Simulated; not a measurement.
**TiC (singlet): one geometry, many settings**

What do other methods and options give for TiC (singlet) at this geometry, and how long do they take?

Method: the settings change from run to run; program: unnamed code, Gaussian basis.

2 further runs of the same task are left out: 1 for a known fault of the program, 1 that didn't finish.

**1. The system**

The geometry is a PBE0/def2-TZVP stationary point (not a proven minimum).

2 atoms, charge 0, spin multiplicity 1.

Atoms are counted from 1 here; the program's logs count them from 0.

Bond lengths: Ti1–C2 1.579 Å.

**2. HF/def2-SVP**

Contents of in.yaml:

```yaml
crystal:
  periodic: [false, false, false]
  atoms:
    - {symbol: Ti, position_ang: [0.000000, 0.000000, 0.000000]}
    - {symbol: C, position_ang: [0.000000, 0.000000, 1.578870]}
basis:
  gaussian: {orbitals: def2-SVP}
magnetization: {spin_polarized: true, initial_magnetization: 0}
hamiltonian: {xc: hf, pseudopotentials: {relativity: scalar}}
output: {forces: true, orbitals: {seedname: orbitals}}
```

On the command line:

```bash
$ dft run in.yaml --threads 1 --pin off --events-out ev --progress --plain --max-ram 2393MiB
```

Output:

```text
Functional definition: HF
  name "HF"
  cite "Fock, Z. Phys. 61, 126 (1930) doi:10.1007/BF01340294"
  parent pbe
  exchange = exact_x
  correlation = 0
498 factors; integrals over basis functions are off by at most 8.9e-4 eV
mean field evaluation 1: about -24188.6550 eV, gradient 5.5e1 eV
mean field evaluation 2: about -24188.7111 eV, gradient 5.5e1 eV
mean field evaluation 4: about -24205.1381 eV, gradient 6.1e0 eV
mean field evaluation 8: about -24205.6956 eV, gradient 1.1e0 eV
mean field evaluation 16: about -24206.1322 eV, gradient 6.7e-4 eV
mean field evaluation 32: about -24206.4827 eV, gradient 2.0e0 eV
mean field evaluation 64: about -24207.0296 eV, gradient 5.3e-2 eV
mean field evaluation 96: about -24167.6371 eV, gradient 1.5e2 eV
mean field evaluation 128: about -24207.0833 eV, gradient 1.4e-1 eV
mean field evaluation 160: about -24204.7299 eV, gradient 2.1e0 eV
mean field evaluation 192: about -24206.6070 eV, gradient 1.0e0 eV
mean field evaluation 224: about -24207.5073 eV, gradient 2.1e-1 eV
mean field evaluation 256: about -24206.8530 eV, gradient 2.0e0 eV
mean field evaluation 288: about -24206.1995 eV, gradient 1.0e0 eV
mean field evaluation 320: about -24204.5575 eV, gradient 2.5e0 eV
mean field evaluation 352: about -24206.3664 eV, gradient 5.9e-1 eV
mean field evaluation 384: about -24206.9828 eV, gradient 5.1e-1 eV
mean field evaluation 416: about -24202.9071 eV, gradient 1.3e1 eV
mean field evaluation 448: about -24206.2155 eV, gradient 3.0e0 eV
mean field evaluation 480: about -24206.2140 eV, gradient 1.2e0 eV
mean field evaluation 512: about -24205.3987 eV, gradient 2.1e0 eV
mean field evaluation 544: about -24206.8371 eV, gradient 5.3e-2 eV
mean field evaluation 576: about -24206.1224 eV, gradient 5.5e-1 eV
mean field evaluation 608: about -24206.6567 eV, gradient 3.0e-5 eV
mean field evaluation 640: about -24197.5592 eV, gradient 1.3e1 eV
mean field evaluation 672: about -24205.8437 eV, gradient 4.1e0 eV
mean field -24207.52197924 eV, -889.6100242892 hartree, gradient 8.2e-6 eV, S^2 1.966060; 15 other end points of the search recorded, 0 dependent functions left out
the calculation of the forces begins
reference -24207.52197924 eV, -889.6100242892 hartree; 14, 14 occupied and 31, 31 virtual orbitals, 498 factors
Total energy: -24207.52197924 eV, -889.6100242892 hartree
Relativity: scalar
Atom 0 at     0.000000     0.000000     0.000000 Å, force     0.000000     0.000000   -10.896054 eV/Å
Atom 1 at     0.000000     0.000000     1.578870 Å, force    -0.000000    -0.000000    10.896054 eV/Å
Dipole moment:     0.000000     0.000000    -0.440469 e Å
```

Run time: 21 s. Hardware: 1 thread of Intel Xeon at 2.50GHz, shared host.

From the report: ⟨S²⟩ of the determinant 1.966 (pure singlet: 0.00). The determinant is far from a pure spin state, so its energy mixes those of several spin states (harmless only where they are near-degenerate, as at dissociation).

**3. CCSD on RHF/6-31G**

Contents of in.yaml:

```yaml
crystal:
  periodic: [false, false, false]
  atoms:
    - {symbol: Ti, position_ang: [0.000000, 0.000000, 0.000000]}
    - {symbol: C, position_ang: [0.000000, 0.000000, 1.578870]}
basis:
  gaussian: {orbitals: 6-31G}
magnetization: {spin_polarized: false}
correlation: {method: ccsd, electrons: outside_noble_gas}
```

Launched as before.

Output:

```text
Functional definition: HF
  name "HF"
  cite "Fock, Z. Phys. 61, 126 (1930) doi:10.1007/BF01340294"
  parent pbe
  exchange = exact_x
  correlation = 0
531 factors; integrals over basis functions are off by at most 2.4e-4 eV
mean field evaluation 1: about -24088.4421 eV, gradient 7.9e1 eV
mean field evaluation 2: about -24088.4498 eV, gradient 7.9e1 eV
mean field evaluation 4: about -24105.7845 eV, gradient 6.5e0 eV
mean field evaluation 8: about -24106.3090 eV, gradient 1.6e0 eV
mean field evaluation 16: about -24106.8510 eV, gradient 3.6e-1 eV
mean field evaluation 32: about -24106.3020 eV, gradient 1.6e0 eV
mean field evaluation 64: about -24103.0233 eV, gradient 4.5e0 eV
mean field evaluation 96: about -24106.8563 eV, gradient 1.9e-1 eV
mean field evaluation 128: about -24101.7968 eV, gradient 6.5e0 eV
mean field evaluation 160: about -24103.7668 eV, gradient 5.3e0 eV
mean field evaluation 192: about -24104.1239 eV, gradient 1.1e1 eV
mean field evaluation 224: about -24103.1249 eV, gradient 8.1e-1 eV
mean field evaluation 256: about -24097.0284 eV, gradient 3.7e1 eV
mean field evaluation 288: about -24100.9467 eV, gradient 1.1e1 eV
mean field evaluation 320: about -24103.9810 eV, gradient 4.7e-3 eV
mean field evaluation 352: about -24102.3500 eV, gradient 6.4e-2 eV
mean field evaluation 384: about -24094.5587 eV, gradient 2.6e1 eV
mean field evaluation 416: about -24095.3422 eV, gradient 4.4e-1 eV
mean field evaluation 448: about -24100.2047 eV, gradient 7.9e-1 eV
mean field evaluation 480: about -24092.7811 eV, gradient 2.0e0 eV
mean field evaluation 512: about -24099.8661 eV, gradient 1.2e1 eV
mean field evaluation 544: about -24106.8550 eV, gradient 6.3e-2 eV
mean field evaluation 576: about -24102.3471 eV, gradient 4.4e-1 eV
mean field evaluation 608: about -24089.3776 eV, gradient 4.0e1 eV
mean field evaluation 640: about -24103.9810 eV, gradient 3.9e-3 eV
mean field evaluation 672: about -24104.3348 eV, gradient 5.7e-4 eV
mean field -24106.85525776 eV, -885.9105905094 hartree, gradient 8.4e-6 eV, S^2 0.000000; 9 other end points of the search recorded, 0 dependent functions left out; unrestricted orbitals would lower it
mean field evaluation 704: about -24108.3681 eV, gradient 2.8e-4 eV
mean field evaluation 736: about -24106.8466 eV, gradient 9.0e-1 eV
mean field evaluation 768: about -24106.9471 eV, gradient 3.2e-1 eV
mean field evaluation 800: about -24107.7449 eV, gradient 2.8e-4 eV
mean field evaluation 832: about -24107.6055 eV, gradient 1.2e0 eV
mean field evaluation 864: about -24107.9069 eV, gradient 4.2e-1 eV
mean field evaluation 896: about -24107.7240 eV, gradient 3.3e-1 eV
mean field evaluation 928: about -24108.3459 eV, gradient 3.7e-1 eV
mean field evaluation 960: about -24106.2009 eV, gradient 4.3e0 eV
mean field evaluation 992: about -24107.8359 eV, gradient 1.1e0 eV
mean field evaluation 1024: about -24107.6486 eV, gradient 9.4e-1 eV
mean field evaluation 1056: about -24107.5888 eV, gradient 1.4e0 eV
mean field evaluation 1088: about -24107.8583 eV, gradient 2.8e-4 eV
determinant -24106.85525776 eV, -885.9105905094 hartree, with singles and doubles -24112.76056003 eV, -886.1276063649 hartree
determinant -24104.33479781 eV, -885.8179653145 hartree, with singles and doubles -24110.38957976 eV, -886.0404744470 hartree
determinant -24103.98099010 eV, -885.8049631210 hartree, with singles and doubles -24109.20620309 eV, -885.9969861568 hartree
determinant -24103.12710346 eV, -885.7735833658 hartree, with singles and doubles -24107.04937259 eV, -885.9177240976 hartree
determinant -24101.60557639 eV, -885.7176682775 hartree, with singles and doubles -24105.60335846 eV, -885.8645840587 hartree
unrestricted determinant -24108.36805210 eV, -885.9661846759 hartree, S^2 2.0075
10 core orbitals not correlated: weight in the atoms' cores, before any rotation towards them, 0.991 or more for the frozen orbitals, at most 0.006 for the correlated occupied ones
reference -24106.85525776 eV, -885.9105905094 hartree; 4, 4 occupied and 24, 24 virtual orbitals, 531 factors
second order -6.11553714 eV of doubles, -0.00000000 eV of singles
cycle   1  -5.89424748 eV  change    1.1e-2 eV  update   6.0e-3
cycle   2  -5.90043096 eV  change   -6.2e-3 eV  update   5.0e-3
cycle   3  -5.89131877 eV  change    9.1e-3 eV  update   4.2e-3
cycle   4  -5.89462739 eV  change   -3.3e-3 eV  update   3.2e-3
cycle   5  -5.89875569 eV  change   -4.1e-3 eV  update   2.1e-3
cycle   6  -5.89795079 eV  change    8.0e-4 eV  update   1.0e-3
cycle   7  -5.89728235 eV  change    6.7e-4 eV  update   5.7e-4
cycle   8  -5.89615859 eV  change    1.1e-3 eV  update   2.0e-4
cycle   9  -5.89606533 eV  change    9.3e-5 eV  update   7.5e-5
cycle  10  -5.89606879 eV  change   -3.5e-6 eV  update   2.5e-5
cycle  11  -5.89605547 eV  change    1.3e-5 eV  update   1.1e-5
cycle  12  -5.89605386 eV  change    1.6e-6 eV  update   5.7e-6
WARN: the results are in doubt because among natural orbitals full CI differs from the method by -0.220 eV
Total energy: -24112.75131162 eV, -886.1272664922 hartree
In doubt: among natural orbitals full CI differs from the method by -0.220 eV
```

It took 32 s on 1 thread of Intel Xeon at 2.50GHz, shared host.

From the report: correlation -5.8961 eV; T1 0.086; largest double amplitude 0.08. Mind the lines of doubt at the end of the log.

(Continued in part 2 of 2.)
